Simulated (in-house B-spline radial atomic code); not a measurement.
# Np⁴²⁺: excited configurations

Aim: the energies of several excited configurations of Np⁴²⁺ above a reference configuration, each from its own self-consistent run.

Method: Dirac-Hartree-Fock, average of configuration, Fermi nucleus, basis-set limit. Code: in-house B-spline radial atomic code version 1.

**1. Starting point**

* element: neptunium (Z = 93)
* charge: +42
* electrons: 51
* configuration: [Kr] 4d10 4f5
* Hamiltonian: Dirac-Coulomb
* nucleus: Fermi, rms radius 5.744 fm

The outer shells:

[Kr] 4d10 4f5
```
[Kr] core
4d [↑↓][↑↓][↑↓][↑↓][↑↓]
4f [↑ ][↑ ][↑ ][↑ ][↑ ][  ][  ]
```

The boxes draw the filling by Hund's rule, which heavy ions in jj coupling don't follow; these runs average over all states of the configuration.

Input settings:

```ini
Z = 93
electrons = 51.0
configuration = [Kr] 4d10 4f5
hamiltonian = dirac
method = hf
spin_polarised = False
nucleus = fermi
rms_radius = 5.743554869145866
mass_number = 237
atomic_mass = 237.04817164
speed_of_light = 137.035999084
```

From the earlier run of the reference: total energy -27791.472706 hartree. Levels, eight at most:

```tsv
orbital	occupation	energy (eV)	<r> (bohr)
3d5/2	6	-5423.11	0.1375
4s1/2	2	-3099.61	0.3023
4p1/2	2	-2929.41	0.2989
4p3/2	4	-2647.09	0.3281
4d3/2	4	-2376.60	0.3189
4d5/2	6	-2321.79	0.3273
4f5/2	2.14286	-2003.14	0.3011
4f7/2	2.85714	-1987.66	0.3048
```

**2. [Kr] 4d9 4f4 5p1 6s1**

The settings differ from step 1 so:

```diff
@@ -2,3 +2,3 @@
 electrons = 51.0
-configuration = [Kr] 4d10 4f5
+configuration = [Kr] 4d9 4f4 5p1 6s1
 hamiltonian = dirac
```

From the run's result record (rounded, not every field):

```text
status: converged
iterations: 8
energy [hartree]: {"total": -27724.1806348, "kinetic": 34324.245019, "nuclear": -68347.5698523, "coulomb": 6692.55830073, "exact_exchange": -393.414102264}
breit [hartree]: {"gaunt": 43.05724, "retardation": -4.501424, "frequency_dependence": -1.061416}
qed [hartree]: {"self_energy": 35.49905, "uehling": -9.001609, "wichmann_kroll": 0.485111}
total_with_corrections [hartree]: -27659.6663279
orbitals [hartree, bohr; first row names the columns]:
  - ["name", "occ", "eps", "<r>"]
  - ["1s1/2", 2.0, -4460.0017, 0.01344]
  - ["2s1/2", 2.0, -897.76759, 0.055586]
  - ["2p1/2", 2.0, -867.4149, 0.045002]
  - ["2p3/2", 4.0, -718.80699, 0.055321]
  - ["3s1/2", 2.0, -279.33445, 0.14393]
  - ["3p1/2", 2.0, -265.67294, 0.13519]
  - ["3p3/2", 4.0, -230.54338, 0.15315]
  - ["3d3/2", 4.0, -209.25783, 0.1322]
  - ["3d5/2", 6.0, -202.22012, 0.1375]
  - ["4s1/2", 2.0, -116.03838, 0.30049]
  - ["4p1/2", 2.0, -109.75061, 0.29697]
  - ["4p3/2", 4.0, -99.210724, 0.32575]
  - ["4d3/2", 3.6, -89.373438, 0.31583]
  - ["4d5/2", 5.4, -87.318562, 0.32406]
  - ["4f5/2", 1.7143, -75.799812, 0.29711]
  - ["4f7/2", 2.2857, -75.214293, 0.30069]
  - ["5p1/2", 0.33333, -57.969189, 0.54603]
  - ["5p3/2", 0.66667, -54.040092, 0.58721]
  - ["6s1/2", 1.0, -38.003484, 0.85554]
sum_r [bohr^k]: {"-1": 735.0775, "1": 10.98446, "2": 3.977291}
energy_minus_base [hartree]: 67.2920712
energy_minus_base_with_corrections [hartree]: 67.3258419
```

Wall time 0.83 s (1 thread, shared host).

energy_minus_base is the energy less that of the reference run.

Radial density 4πr²n(r) and radial functions P(r) = rR(r):

```tsv
r (bohr)	4πr²n	4f7/2	5p3/2	6s1/2
0.00134	35.11	0.0000	0.0074	0.1613
0.00201	56.40	0.0000	0.0153	0.2002
0.00301	84.87	0.0000	0.0311	0.2371
0.00452	116.7	0.0000	0.0621	0.2597
0.00678	140.5	0.0001	0.1193	0.2456
0.0102	143.1	0.0005	0.2172	0.1638
0.0153	129.2	0.0020	0.3587	-0.0078
0.0229	135.3	0.0085	0.5075	-0.2395
0.0344	172.8	0.0332	0.5387	-0.3885
0.0516	169.8	0.1163	0.2432	-0.2095
0.0775	145.6	0.3512	-0.4030	0.3137
0.116	171.3	0.8538	-0.7443	0.5011
0.175	104.4	1.5805	0.1130	-0.2973
0.262	92.02	1.9588	1.0445	-0.6207
0.393	55.95	1.4170	-0.2293	0.7170
0.590	7.406	0.4701	-1.6392	0.2304
0.886	2.471	0.0479	-0.7232	-1.4118
1.33	0.2443	0.0008	-0.0517	-0.4921
2.00	0.0002573	0.0000	-0.0003	-0.0160
2.99	5.814e-10	0.0000	0.0000	0.0000
```

Clear maxima of the radial density (full grid of the record): 0.0083, 0.042, 0.12, 0.26 bohr.

X-ray form factor of the spherical density:

```tsv
sinθ/λ (1/Å)	f (electrons)
0	51.000
0.1	50.709
0.2	49.864
0.3	48.540
0.4	46.839
0.6	42.739
0.8	38.254
1	33.774
1.4	25.789
1.8	20.126
2.5	14.896
4	9.035
6	5.214
```

**3. Configuration [Kr] 4d8 4f5 5s1 5f1**

The settings differ from step 2 so:

```diff
@@ -2,3 +2,3 @@
 electrons = 51.0
-configuration = [Kr] 4d9 4f4 5p1 6s1
+configuration = [Kr] 4d8 4f5 5s1 5f1
 hamiltonian = dirac
```

Main fields:

```text
status: converged
iterations: 8
energy [hartree]: {"total": -27722.1140184, "kinetic": 34320.7263698, "nuclear": -68371.403371, "coulomb": 6720.08646103, "exact_exchange": -391.523478198}
breit [hartree]: {"gaunt": 42.96032, "retardation": -4.487302, "frequency_dependence": -1.057223}
qed [hartree]: {"self_energy": 35.51832, "uehling": -9.008812, "wichmann_kroll": 0.4854594}
total_with_corrections [hartree]: -27657.665926
orbitals [hartree, bohr; first row names the columns]:
  - ["name", "occ", "eps", "<r>"]
  - ["1s1/2", 2.0, -4459.8162, 0.01344]
  - ["2s1/2", 2.0, -897.37881, 0.055575]
  - ["2p1/2", 2.0, -867.06424, 0.044993]
  - ["2p3/2", 4.0, -718.39775, 0.055308]
  - ["3s1/2", 2.0, -278.61855, 0.1439]
  - ["3p1/2", 2.0, -264.96048, 0.13518]
  - ["3p3/2", 4.0, -229.81692, 0.15314]
  - ["3d3/2", 4.0, -208.56696, 0.13219]
  - ["3d5/2", 6.0, -201.51893, 0.13749]
  - ["4s1/2", 2.0, -115.39564, 0.30082]
  - ["4p1/2", 2.0, -109.04972, 0.29737]
  - ["4p3/2", 4.0, -98.551141, 0.32637]
  - ["4d3/2", 3.2, -88.82537, 0.31636]
  - ["4d5/2", 4.8, -86.78193, 0.32465]
  - ["4f5/2", 2.1429, -75.121195, 0.2976]
  - ["4f7/2", 2.8571, -74.541335, 0.3012]
  - ["5s1/2", 1.0, -60.424075, 0.54248]
  - ["5f5/2", 0.42857, -43.493688, 0.60555]
  - ["5f7/2", 0.57143, -43.279654, 0.60933]
sum_r [bohr^k]: {"-1": 735.3339, "1": 10.69472, "2": 3.532926}
energy_minus_base [hartree]: 69.3586876
energy_minus_base_with_corrections [hartree]: 69.3262437
```

It took 0.74 s on 1 thread, shared host.

**4. [Kr] 4d8 4f6 5d1**

The settings differ from step 3 so:

```diff
@@ -2,3 +2,3 @@
 electrons = 51.0
-configuration = [Kr] 4d8 4f5 5s1 5f1
+configuration = [Kr] 4d8 4f6 5d1
 hamiltonian = dirac
```

Main fields:

```text
status: converged
iterations: 8
energy [hartree]: {"total": -27741.0532338, "kinetic": 34324.5119254, "nuclear": -68442.2699918, "coulomb": 6770.80956699, "exact_exchange": -394.104734395}
breit [hartree]: {"gaunt": 42.94255, "retardation": -4.487104, "frequency_dependence": -1.057784}
qed [hartree]: {"self_energy": 35.45472, "uehling": -8.992652, "wichmann_kroll": 0.4846368}
total_with_corrections [hartree]: -27676.6715832
orbitals [hartree, bohr; first row names the columns]:
  - ["name", "occ", "eps", "<r>"]
  - ["1s1/2", 2.0, -4458.8082, 0.01344]
  - ["2s1/2", 2.0, -896.20696, 0.055574]
  - ["2p1/2", 2.0, -865.93806, 0.044991]
  - ["2p3/2", 4.0, -717.24784, 0.055305]
  - ["3s1/2", 2.0, -277.42879, 0.14396]
  - ["3p1/2", 2.0, -263.7952, 0.13522]
  - ["3p3/2", 4.0, -228.67336, 0.15322]
  - ["3d3/2", 4.0, -207.41808, 0.13226]
  - ["3d5/2", 6.0, -200.37346, 0.13757]
  - ["4s1/2", 2.0, -114.55017, 0.30168]
  - ["4p1/2", 2.0, -108.24955, 0.29821]
  - ["4p3/2", 4.0, -97.825998, 0.32735]
  - ["4d3/2", 3.2, -88.11507, 0.31754]
  - ["4d5/2", 4.8, -86.090432, 0.32589]
  - ["4f5/2", 2.5714, -74.273458, 0.29977]
  - ["4f7/2", 3.4286, -73.701379, 0.30342]
  - ["5d3/2", 0.4, -49.068658, 0.59932]
  - ["5d5/2", 0.6, -48.305774, 0.60972]
sum_r [bohr^k]: {"-1": 736.0956, "1": 10.48114, "2": 3.323013}
energy_minus_base [hartree]: 50.4194722
energy_minus_base_with_corrections [hartree]: 50.3205865
```

It took 0.69 s on 1 thread, shared host.

**5. Energies above the reference**

| net move | configuration | energy above the reference (eV) | with Breit, QED, recoil (eV) | largest <r> (bohr) |
| --- | --- | --- | --- | --- |
| 2×4d → 4f, 5d | [Kr] 4d8 4f6 5d1 | 1371.98 | 1369.29 | 0.610 |
| 4d, 4f → 5p, 6s | [Kr] 4d9 4f4 5p1 6s1 | 1831.11 | 1832.03 | 0.856 |
| 2×4d → 5f, 5s | [Kr] 4d8 4f5 5s1 5f1 | 1887.35 | 1886.46 | 0.609 |

**Reading.** The lowest of them is 2×4d → 4f, 5d at 1371.98 eV and the highest 2×4d → 5f, 5s at 1887.35 eV. Two partly filled shells share a symmetry and can mix in the average, which may lower the energy, for: 2×4d → 4f, 5d; 2×4d → 5f, 5s. These are averages over configurations, without correlation, not spectroscopic levels.
